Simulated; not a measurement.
## BaCuSO: single point with PBE

BaCuSO:

```
Ba Cu S O
1.0
     1.98668   -6.35952    0.00000
     1.98668    6.35952    0.00000
     0.00000    0.00000    6.14363
Ba Cu S O
2 2 2 2
Direct
  0.11954 0.91157 0.25071
  0.88750 0.09621 0.74963
  0.60816 0.40149 0.74825
  0.39576 0.59975 0.25628
  0.18890 0.81832 0.74792
  0.81992 0.18654 0.25562
  0.50813 0.50777 0.00010
  0.51235 0.51910 0.50758
```

The cell comes from a database or a generator and needn't be the stable form of this composition.

The cell isn't the ideal one: atoms moved at random, drawn with an rms of 0.05 Å.

- Program: an electronic-structure code
- Task: single point
- Functional: PBE
- Potentials or basis: built-in PAW
- Cutoff: 420 eV (not typed: the program's choice for these potentials)
- k mesh: 7 × 7 × 5
- Occupations: fermi-dirac, width 0.05 eV
- Spin: no spin polarisation

```
Pressure               : -0.4 GPa
Largest force          : 0.250 eV/Å
Band gap on the k mesh : none (metal or under the smearing width)
```

Forces in eV/Å, atoms in the order of the input:
```
Ba  -0.087  0.043 -0.087
Ba   0.148 -0.022  0.169
Cu  -0.058  0.058  0.114
Cu   0.197  0.029 -0.151
S    0.052  0.004  0.046
S   -0.111  0.098 -0.121
O   -0.041 -0.040  0.134
O   -0.100 -0.171 -0.104
```

Stress tensor (GPa, compression positive):
```
-0.56  0.03  0.04
 0.03 -0.31 -0.24
 0.04 -0.24 -0.45
```

Levels at points of the mesh, in eV from the Fermi level:
| k point | band 39 | band 40 | band 41 | band 42 | band 43 | band 44 |
| --- | --- | --- | --- | --- | --- | --- |
| (0.00, 0.00, 0.00) | -0.73 | 0.27 | 0.36 | 0.45 | 2.88 | 3.57 |

Wall time 32 s on 4 threads of Arm Neoverse V1 (shared host), peak memory 0.97 GiB.

Caveat: the run has no spin polarisation; semilocal functionals often make such compounds metallic where correlation or magnetic order opens a gap, which also shifts bond lengths. Spin-orbit coupling is left out, which matters for the levels of Ba.
